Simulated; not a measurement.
**GePb3O5: densities and their differences**

Aim: see in GePb3O5 how the density differs from that of free atoms, which states sit where, where an added electron goes, how the density follows a moved atom and how compression changes the bonding charge. The geometry is as listed and is not relaxed.

Computed with an electronic-structure code (DFT PBE, scalar-relativistic, plane waves, PAW, unless a step's input says otherwise).

### Step 1. The structure to begin with

The structure is orthorhombic, space group Cmm2 (No. 35). Conventional cell: a = 7.577 Å, b = 7.689 Å, c = 5.501 Å, α = 90.00°, β = 90.00°, γ = 90.00°. Ge (site symmetry mm2) is surrounded by 4 O at 1.78 Å. Pb (site symmetry mm2) has 5 O at 2.32 to 2.64 Å in its first shell of neighbours. Pb (site symmetry 2) has 6 O at 2.59 to 2.71 Å in its first shell of neighbours. Around O (site symmetry m) lie 1 Ge at 1.78 Å and 3 Pb at 2.57 to 2.60 Å. O (site symmetry m) has 1 Ge at 1.78 Å and 3 Pb at 2.59 to 2.64 Å in its first shell of neighbours. Around O (site symmetry mm2) lie 5 Pb at 2.32 to 2.71 Å.

As a file:

```cif
data_structure
_symmetry_space_group_name_H-M 'Cmm2'
_symmetry_Int_Tables_number 35
_cell_length_a 7.5772
_cell_length_b 7.6892
_cell_length_c 5.5009
_cell_angle_alpha 90.000
_cell_angle_beta 90.000
_cell_angle_gamma 90.000
_cell_volume 320.50
loop_
_atom_site_label
_atom_site_type_symbol
_atom_site_symmetry_multiplicity
_atom_site_Wyckoff_symbol
_atom_site_fract_x
_atom_site_fract_y
_atom_site_fract_z
_atom_site_occupancy
Ge1 Ge 2 a 0.00000 0.00000 0.51663 1
Pb1 Pb 2 b 0.50000 0.00000 0.54813 1
Pb2 Pb 4 c 0.25000 0.25000 0.02147 1
O1 O 4 e 0.50000 0.31345 0.70946 1
O2 O 4 d 0.80932 0.00000 0.32723 1
O3 O 2 b 0.50000 0.00000 0.96901 1
```

The structure comes from the Materials Project (structure only).

### Step 2. Self-consistent density

input.yaml

```yaml
crystal:
  lattice:
    - [3.788586, -3.844613, 0.0]
    - [3.788586, 3.844613, 0.0]
    - [0.0, 0.0, 5.500928]
  atoms:
    - { symbol: Ge, position: [0.0, 0.0, 0.483373] }
    - { symbol: Pb, position: [0.5, 0.5, 0.451866] }
    - { symbol: Pb, position: [0.5, 0.0, 0.978534] }
    - { symbol: Pb, position: [0.0, 0.5, 0.978534] }
    - { symbol: O, position: [0.813454, 0.186546, 0.29054] }
    - { symbol: O, position: [0.809321, 0.809321, 0.672772] }
    - { symbol: O, position: [0.190679, 0.190679, 0.672772] }
    - { symbol: O, position: [0.186546, 0.813454, 0.29054] }
    - { symbol: O, position: [0.5, 0.5, 0.030988] }
basis:
  ecutwfc: 420
  fft_grid_basis: typed
kpoints:
  mp_grid: { grid: [6, 6, 6] }
hamiltonian:
  xc: pbe
  pseudopotentials: { kind: paw }
scf:
  occupations: { method: gaussian, width: 0.05 }
output:
  forces: true
  stress: true
  eigenvalues: true
  bader: true
  write_density: true
  volumetric_format: npy
  elf: true
```

Launch:

```sh
$ dft run input.yaml --threads 2 --pin off --max-ram 4096MiB --backend cpu --events-out ev --progress --plain --runs-dir out
```

Output, cut to the lines that bear on the results:

```text
Warning: RAYON_NUM_THREADS=2 ignored (pool sized by the plan → 2); use --threads N
[...]
Pseudopotentials: kind: paw
Pseudopotential: Ge, paw, valence charge 14, recommended cutoff 420 eV (normal), Ge.paw
Pseudopotential: Pb, paw, valence charge 14, recommended cutoff 420 eV (normal), Pb.paw
Pseudopotential: O, paw, valence charge 6, recommended cutoff 420 eV (normal), O.paw
Functional definition: PBE
[...]
Crystal: 9 atoms, lattice volume = 160.249 Å³
Basis set: ecut = 420 eV, 3099 PW (Γ), exchange–correlation on 80×80×80 points (8 copies of the dense FFT grid, shifted against one another)
Bands: 52, of which v1, the nominal top of the filled ones, is band 43 counted from 1 (42 counted from 0)
Symmetry: 4 space group operations
Space group: Cmm2 (ITA 35), of the structure as read, at distance tolerance 5.4e-5 Å
k-points: 52 of 216 (time reversal used)
[...]
SCF iter   1: F=—  HF=-42850.082893 eV  |F-HF|=—  |Δ(HF+E_count)|=         —  Δρ=3.21e-3  dr2=1.96e-2  ethr=1.77e-3  ⟨swp⟩=7.1  Hψ=11501  notcnv=0  defer=18
[...]
SCF iter   9: F=-42850.081708 eV  HF=-42850.081708 eV  |F-HF|=3.93e-10  |Δ(HF+E_count)|=   6.07e-8  Δρ=2.50e-6  dr2=1.01e-8  ethr=1.16e-10  ⟨swp⟩=10.4  Hψ=11737  notcnv=0
[...]
SCF converged after 9 iterations
Free energy (F): -42850.081708 eV
[...]
E sigma→0 (E₀):  -42850.081708 eV
Fermi energy:    8.526338 eV
[...]
--- Forces (eV/Å), atoms counted from 1 ---
  atom   1  Ge     0.00000000     0.00000000     0.01381185
  atom   2  Pb     0.00000000     0.00000000    -0.04754022
  atom   3  Pb     0.00000000     0.00000000     0.01218323
  atom   4  Pb    -0.00000000    -0.00000000     0.01218323
  atom   5  O      0.00000000     0.03863477    -0.02751065
  atom   6  O     -0.03113517     0.00000000     0.01034623
  atom   7  O      0.03113517     0.00000000     0.01034623
  atom   8  O      0.00000000    -0.03863477    -0.02751065
[...]
--- Stress (GPa, compression-positive) ---
       -0.015432       0.000000       0.000000
        0.000000       0.026741       0.000000
        0.000000       0.000000       0.187684
  P = ⅓ Tr σ = 0.0663 GPa (0.663 kbar)
--- Band table (eV; the first three rows and the last of 52) ---
[...]
--- Bader charges: 9 sites ---
  site symbol  charge [e]  shift [e]
     0     Ge      2.2445     0.0223
     1     Pb      1.2724     0.0001
     2     Pb      1.3002     0.0000
     3     Pb      1.3002     0.0000
     4      O     -1.2363     0.0055
     5      O     -1.2383     0.0056
     6      O     -1.2383     0.0056
     7      O     -1.2363     0.0055
     8      O     -1.1682     0.0001
  estimated error of the sums over rays = 2.4e-4 e
```

It took 1.8 min on 2 threads of Arm Neoverse N1, shared host; peak memory 0.59 GiB.

### Step 3. The fields of the base run

Axes a, b and c in the maps are those of this run's conventional cell (a, b, c = 7.577, 7.689, 5.501 Å).

Density in a lattice plane of the grid's cell (edges 7.58 and 5.50 Å, at 0.000 of the third edge), which holds Ge and Pb and O.

Values in e/Å³, 8 rows by 12 columns:
```
 0.04  0.03  0.03  0.03  0.10  0.74  2.89  0.74  0.10  0.03  0.03  0.03
 0.17  0.10  0.03  0.02  0.07  0.28  0.55  0.28  0.07  0.02  0.03  0.10
 2.75  0.48  0.09  0.05  0.17  1.88  5.67  1.88  0.17  0.05  0.09  0.48
50.94  2.04  0.46  0.27  0.24  2.50  7.94  2.50  0.24  0.27  0.46  2.04
 0.82  1.01  5.17  2.88  0.24  0.40  0.90  0.40  0.24  2.88  5.17  1.01
 0.11  0.48  3.63  1.76  0.14  0.07  0.10  0.07  0.14  1.76  3.63  0.48
 0.03  0.07  0.19  0.14  0.07  0.23  0.58  0.23  0.07  0.14  0.19  0.07
 0.01  0.02  0.04  0.05  0.12  1.55  7.08  1.55  0.12  0.05  0.04  0.02
```
Columns run along the first of these edges and rows up along the second, over one cell in 12 and 8 even steps from the bottom left corner. Atoms in the plane (fractional): Ge at (0.00, 0.52), Pb at (0.50, 0.55), O at (0.81, 0.33), O at (0.19, 0.33), O at (0.50, 0.97).

ELF in the same plane.

Ten even steps from ' ' (0.00) to '@' (0.83):
```
                --##@@%%++%%@@##--              
                ::++%%@@@@@@%%++::              
                ..::----==----::..              
::......        ..::----------::..        ......
::::::::..    ..--==++::..::++==--..    ..::::::
    ::::::::....--++--      --++--....::::::::  
    ::==**##++::::==--      --==::::++##**==::  
  ..==%%@@@@@@**..--++==--==++--..**@@@@@@%%==..
::--##@@++**@@@@::..--++++++--..::@@@@**++@@##--
..--##@@####@@%%--  ..::::::..  --%%@@####@@##--
  ::**@@@@@@%%++..    ......    ..++%%@@@@@@**::
    --++****--..  ..==**##**==..  ..--****++--  
      ......      ==%%@@@@@@%%==      ......    
                ::##@@%%++%%@@##::              
```
Columns run along the first of these edges and rows up along the second, over one cell in 24 and 14 even steps from the bottom left corner. Atoms in the plane (fractional): Ge at (0.00, 0.52), Pb at (0.50, 0.55), O at (0.81, 0.33), O at (0.19, 0.33), O at (0.50, 0.97).

Both are smooth fields of the valence electrons: close to the nuclei they are not physical.

Outside the cores ELF peaks at 0.85 in the shell around O, 0.6 Å from O.

The reference for the deformation density is the superposition of neutral spherical atoms (taken from a run stopped after its first cycle, not shown).

Deformation density: the crystal less neutral atoms. These are valence pseudo-densities (PAW): inside the atomic spheres they are not the true ones.

Deformation density in a lattice plane of the grid's cell (edges 5.40 and 5.50 Å, at 0.500 of the third edge), which holds Pb and O.

Values in 10⁻³ e/Å³, 12 rows by 12 columns:
```
-62.29   8.06 -14.93 -15.68  35.96  87.19 105.26  87.19  35.96 -15.68 -14.93   8.06
  8.55  -8.97 -35.74 -24.75  -1.84  20.42  30.15  20.42  -1.84 -24.75 -35.74  -8.97
-35.39 -34.16 -29.18 -22.37 -15.85  -9.46  -5.41  -9.46 -15.85 -22.37 -29.18 -34.16
-24.15 -21.37 -18.25 -19.75 -20.11  -5.83   8.02  -5.83 -20.11 -19.75 -18.25 -21.37
-14.74 -14.73 -16.92 -23.96 -16.44  31.08  57.53  31.08 -16.44 -23.96 -16.92 -14.73
-12.47 -14 -20.97 -32.66 -11.16 -16.14 -58.17 -16.14 -11.16 -32.66 -20.97 -14.00
-13.28 -14.92 -22.05 -37.78 -19.15  -7.86 -30.47  -7.86 -19.15 -37.78 -22.05 -14.92
-18.80 -18.01 -21.16 -35.63 -48.74 -22.09  -0.01 -22.09 -48.74 -35.63 -21.16 -18.01
-33.10 -30.24 -26.05 -25.89 -26.50 -12.07   0.27 -12.07 -26.50 -25.89 -26.05 -30.24
-29.07 -36.82 -36.44 -15.49  23.28  95.67 151.12  95.67  23.28 -15.49 -36.44 -36.82
  0.23   8.31 -31.37  -4.98  64.87 109.27  23.79 109.27  64.87  -4.98 -31.37   8.31
-96.25  -8.46  -9.61  -2.29  76.05 132.81  74.04 132.81  76.05  -2.29  -9.61  -8.46
```
Columns run along the first of these edges and rows up along the second, over one cell in 12 and 12 even steps from the bottom left corner. Atoms in the plane (fractional): Pb at (0.50, 0.45), Pb at (0.00, 0.98), O at (0.50, 0.03).

**Where does charge go when the atoms form this crystal?**

Ge–O (1.78 Å): Δρ is +0.15 e/Å³ at the midpoint. O–Pb (2.32 Å): Δρ is +0.01 e/Å³ at the midpoint, with little build-up between the atoms. O–Pb (2.57 Å): Δρ is −0.01 e/Å³ at the midpoint, so little bond charge builds up halfway. The rearranged charge, half the integral of |Δρ|, is about 0.29 e an atom. Bader charges: Ge +2.25, Pb +1.29 and O −1.24 to −1.17 e.

### Step 4. Densities by energy window

The windows are set from the levels of the base run, in eV from its Fermi level.

input.yaml: that of step 2 with these lines changed.

```diff
@@ -25,9 +25,28 @@
   occupations: { method: gaussian, width: 0.05 }
+  n_extra_bands: 9
 output:
   forces: true
-  stress: true
+  stress: false
   eigenvalues: true
-  bader: true
-  write_density: true
+  bader: false
+  write_density: false
   volumetric_format: npy
-  elf: true
+  band_densities:
+    - { e_range: [-1.42, -0.81] }
+    - { e_range: [0.81, 1.42] }
+    - { e_range: [-5.62, -4.0] }
+    - { e_range: [-4.0, -2.41] }
+    - { e_range: [-5.63, -0.79] }
+    - { e_range: [-9.28, -6.12] }
+    - { e_range: [-16.05, -15.62] }
+  dos:
+    e_range: [-30, 8]
+    de: 0.02
+    method: { smearing: { sigma: 0.03, scheme: gaussian } }
+    projected: { site_lists: { Ge: [Ge], O: [O], Pb: [Pb] } }
+checkpoint:
+  read: start.run
+  write: ck
+  compress: false
+  write_wavefunctions: false
+  write_every: 100000
```

Launch:

```sh
$ dft run input.yaml --threads 2 --pin off --max-ram 4096MiB --backend cpu --events-out ev --progress --plain --runs-dir out
```

Output, cut to the lines that bear on the results:

```text
Warning: RAYON_NUM_THREADS=2 ignored (pool sized by the plan → 2); use --threads N
scf.n_extra_bands = 9 over 43 filled bands (N_el = 86.0): the run solves 52 bands
[...]
[... 5 set-up lines as earlier in the session ...]
[...]
Crystal: 9 atoms, lattice volume = 160.249 Å³
Basis set: ecut = 420 eV, 3099 PW (Γ), exchange–correlation on 80×80×80 points (8 copies of the dense FFT grid, shifted against one another)
Bands: 52, of which v1, the nominal top of the filled ones, is band 43 counted from 1 (42 counted from 0)
[... 2 set-up lines as earlier in the session ...]
[...]
  atom   4  Pb     0.00000000    -0.00000000     0.01218732
  atom   5  O      0.00000000     0.03860096    -0.02748967
  atom   6  O     -0.03116518     0.00000000     0.01036115
  atom   7  O      0.03116518     0.00000000     0.01036115
  atom   8  O      0.00000000    -0.03860096    -0.02748967
[...]
--- Band table (eV; the first three rows and the last of 52) ---
[...]
--- Band densities, each state counted as filled ---
  window                                       electrons  max residual (eV)  cut levels
  e_range: [-1.42, -0.81]                       3.324074             2.3e-6           0
  e_range: [0.81, 1.42]                         1.333333             2.8e-4           0
  e_range: [-5.62, -4]                          7.500000             1.9e-6           0
  e_range: [-4, -2.41]                         12.018519             2.2e-6           0
  e_range: [-5.63, -0.79]                      28.000000             2.3e-6           0
  e_range: [-9.28, -6.12]                       8.000000             2.3e-6           0
  e_range: [-16.05, -15.62]                     2.000000             1.2e-6           0
```

Wall time 43 s (2 threads of Arm Neoverse N1, shared host); peak memory 0.58 GiB.

| window (eV from the valence-band maximum) | what it holds | states a cell (as electrons) | main Löwdin character |
| --- | --- | --- | --- |
| −15.23 to −14.80 eV | a separate group of bands (semicore or deep states) | 2.00 | Pb 5d (55 %) and O 2s (40 %) |
| −8.5 to −5.3 eV | a separate group of bands | 8.00 | Pb 6s (55 %) and O 2p (30 %) |
| −4.8 to 0.0 eV | the whole upper valence band | 28.00 | O 2p (80 %) and Pb 6p (10 %) |
| −4.8 to −3.2 eV | the lower third of the upper valence band | 7.50 | O 2p (70 %), Pb 6p (15 %) and Ge 4p (10 %) |
| −3.2 to −1.6 eV | the middle third of the upper valence band | 12.02 | O 2p (85 %) and Pb 6p (10 %) |
| −0.6 to 0.0 eV | the top of the valence band | 3.32 | O 2p (80 %) and Pb 6s (15 %) |
| +1.6 to +2.2 eV | the bottom of the conduction band | 1.33 | Pb 6p (70 %), O 2p (15 %) and O 2s (10 %) |

Density of the top of the valence band, scaled to one electron a cell, in a lattice plane of the grid's cell (edges 5.40 and 5.50 Å, at 0.500 of the third edge), which holds Pb and O.

Ten even steps from '0' (-27.45 × 10⁻³ per Å³) to '9' (473.14 × 10⁻³ per Å³):
```
000000000124542100000000
000000000011111000000000
000000000000000000000000
000000000000000000000000
000000000000000000000000
000000000000000000000000
000000000000000000000000
000000000011111000000000
000000000000000000000000
000000000000000000000000
000000000000000000000000
000000000000000000000000
000000000000000000000000
000000000000000000000000
000000000000000000000000
000000000000100000000000
000000000112221100000000
000000000135653100000000
000000001258985210000000
000000001248984210000000
```
Columns run along the first of these edges and rows up along the second, over one cell in 24 and 20 even steps from the bottom left corner. Atoms in the plane (fractional): Pb at (0.50, 0.45), Pb at (0.00, 0.98), O at (0.50, 0.03).

Projected on a minimal set of atomic orbitals (Löwdin), they are O 2p (80 %) and Pb 6s (15 %). In space (atomic cells sized by Bader volumes) the density divides as O about 75 %, Pb about 20 % and Ge little. It nearly vanishes midway along Ge–O contacts. The states are tightly held on the atoms.

### Step 5. Adding 1 electron a cell

A uniform background keeps the cell neutral, and the atoms stay fixed.

input.yaml: that of step 2 with these lines changed.

```diff
@@ -15,2 +15,3 @@
     - { symbol: O, position: [0.5, 0.5, 0.030988] }
+total_charge: -1.0
 basis:
@@ -32,2 +33 @@
   volumetric_format: npy
-  elf: true
```

Launch:

```sh
$ dft run input.yaml --threads 2 --pin off --max-ram 4096MiB --backend cpu --events-out ev --progress --plain --runs-dir out
```

Output, cut to the lines that bear on the results:

```text
Warning: RAYON_NUM_THREADS=2 ignored (pool sized by the plan → 2); use --threads N
[...]
[... 5 set-up lines as earlier in the session ...]
[...]
Crystal: 9 atoms, lattice volume = 160.249 Å³
Basis set: ecut = 420 eV, 3099 PW (Γ), exchange–correlation on 80×80×80 points (8 copies of the dense FFT grid, shifted against one another)
Bands: 53, of which v1, the nominal top of the filled ones, is band 44 counted from 1 (43 counted from 0)
[... 2 set-up lines as earlier in the session ...]
k-points: 52 of 216 (time reversal used)
[...]
  atom   3  Pb     0.00000000     0.00000000    -0.05272137
  atom   4  Pb     0.00000000    -0.00000000    -0.05272137
  atom   5  O      0.00000000    -0.05359009     0.11112543
  atom   6  O     -0.00059639     0.00000000    -0.06766725
  atom   7  O      0.00059639     0.00000000    -0.06766725
  atom   8  O      0.00000000     0.05359009     0.11112543
[...]
--- Stress (GPa, compression-positive) ---
        0.219766       0.000000       0.000000
        0.000000       0.560424       0.000000
        0.000000       0.000000       0.993616
  P = ⅓ Tr σ = 0.5913 GPa (5.913 kbar)
--- Band table (eV; the first three rows and the last of 52) ---
[...]
--- Bader charges: 9 sites ---
  site symbol  charge [e]  shift [e]
     0     Ge      2.1643     0.0220
     1     Pb      1.0677     0.0001
     2     Pb      1.0678     0.0000
     3     Pb      1.0678     0.0000
     4      O     -1.2886     0.0055
     5      O     -1.2904     0.0055
     6      O     -1.2904     0.0055
     7      O     -1.2886     0.0055
     8      O     -1.2094     0.0001
  estimated error of the sums over rays = 3.1e-4 e
```

Run time: 1.8 min. Hardware: 2 threads of Arm Neoverse N1, shared host; peak memory 0.58 GiB.

Change of density for each electron added.

Density after less before, for each carrier, in a lattice plane of the grid's cell (edges 5.40 and 5.50 Å, at 0.500 of the third edge), which holds Pb and O.

Ten even steps from '0' (-1.32 × 10⁻³ per Å³) to '9' (22.17 × 10⁻³ per Å³):
```
961012211232123211221016
630022221111111112222003
111333221111111112233311
444443322111111122334444
554443322211111222334445
444333332222122223333344
333333333322122333333333
222333344310001344333322
222233444200000244433222
222234453124442135443222
222334553157675135543322
222334454124342145443322
333333444210001244433333
333333333321112333333333
544433332221112223333444
665543221111111112234556
445543211112221111234554
001333211134343111233310
640122111379997311122104
861012111367576311121016
```
Columns run along the first of these edges and rows up along the second, over one cell in 24 and 20 even steps from the bottom left corner. Atoms in the plane (fractional): Pb at (0.50, 0.45), Pb at (0.00, 0.98), O at (0.50, 0.03).

**Where does the doped charge go?**

In space (atomic cells sized by Bader volumes, not orbital character) the change of density that the added electron brings, screening included, divides as Pb about 60 %, O about 35 % and Ge little; this need not match the band edge's orbital character. Outside the cores it is densest at the edge of the O core regions. There is almost no counter-flow of charge.

### Step 6. Moving O8 by 0.05 Å

The shift is (0.028, 0.020, -0.037) Å; all periodic copies of the atom move with it.

input.yaml: that of step 2 with these lines changed.

```diff
@@ -13,3 +13,3 @@
     - { symbol: O, position: [0.190679, 0.190679, 0.672772] }
-    - { symbol: O, position: [0.186546, 0.813454, 0.29054] }
+    - { symbol: O, position: [0.1875947447, 0.819682653, 0.2838774434] }
     - { symbol: O, position: [0.5, 0.5, 0.030988] }
@@ -32,2 +32 @@
   volumetric_format: npy
-  elf: true
```

Launch:

```sh
$ dft run input.yaml --threads 2 --pin off --max-ram 4096MiB --backend cpu --events-out ev --progress --plain --runs-dir out
```

Output, cut to the lines that bear on the results:

```text
Warning: RAYON_NUM_THREADS=2 ignored (pool sized by the plan → 2); use --threads N
[...]
[... 5 set-up lines as earlier in the session ...]
[...]
Crystal: 9 atoms, lattice volume = 160.249 Å³
Basis set: ecut = 420 eV, 3099 PW (Γ), exchange–correlation on 80×80×80 points (8 copies of the dense FFT grid, shifted against one another)
Bands: 52, of which v1, the nominal top of the filled ones, is band 43 counted from 1 (42 counted from 0)
Symmetry: 1 space group operations
Space group: P1 (ITA 1), of the structure as read, at distance tolerance 5.4e-5 Å
k-points: 112 of 216 (time reversal used)
[...]
  atom   3  Pb     0.02166213     0.02482094     0.01932981
  atom   4  Pb    -0.00067458    -0.00504302     0.01454036
  atom   5  O     -0.00148675     0.13218127     0.02346326
  atom   6  O     -0.00584473    -0.09701866    -0.07967888
  atom   7  O      0.02226295    -0.00146749     0.00400871
  atom   8  O     -0.08641043    -0.01843751     0.15984119
[...]
--- Stress (GPa, compression-positive) ---
       -0.068820       0.016266       0.057464
        0.016266       0.021369      -0.118961
        0.057464      -0.118961       0.065400
  P = ⅓ Tr σ = 0.0060 GPa (0.060 kbar)
--- Band table (eV; the first three rows and the last of 112) ---
[...]
--- Bader charges: 9 sites ---
  site symbol  charge [e]  shift [e]
     0     Ge      2.2414     0.0222
     1     Pb      1.2692     0.0001
     2     Pb      1.3036     0.0000
     3     Pb      1.3001     0.0000
     4      O     -1.2362     0.0055
     5      O     -1.2374     0.0056
     6      O     -1.2380     0.0056
     7      O     -1.2345     0.0054
     8      O     -1.1681     0.0001
  estimated error of the sums over rays = 2.8e-4 e
```

Run time: 2.8 min. Hardware: 2 threads of Arm Neoverse N1, shared host; peak memory 0.83 GiB.

Change of the density less the rigid motion of the neutral atom's own density.

About 0.05 e is rearranged in the cell. 

The force on it changes by 0.18 eV/Å along the move, against it: a stiffness of about 3.5 eV/Å² for this sublattice shift.

(Part 1 of 2 ends here.)
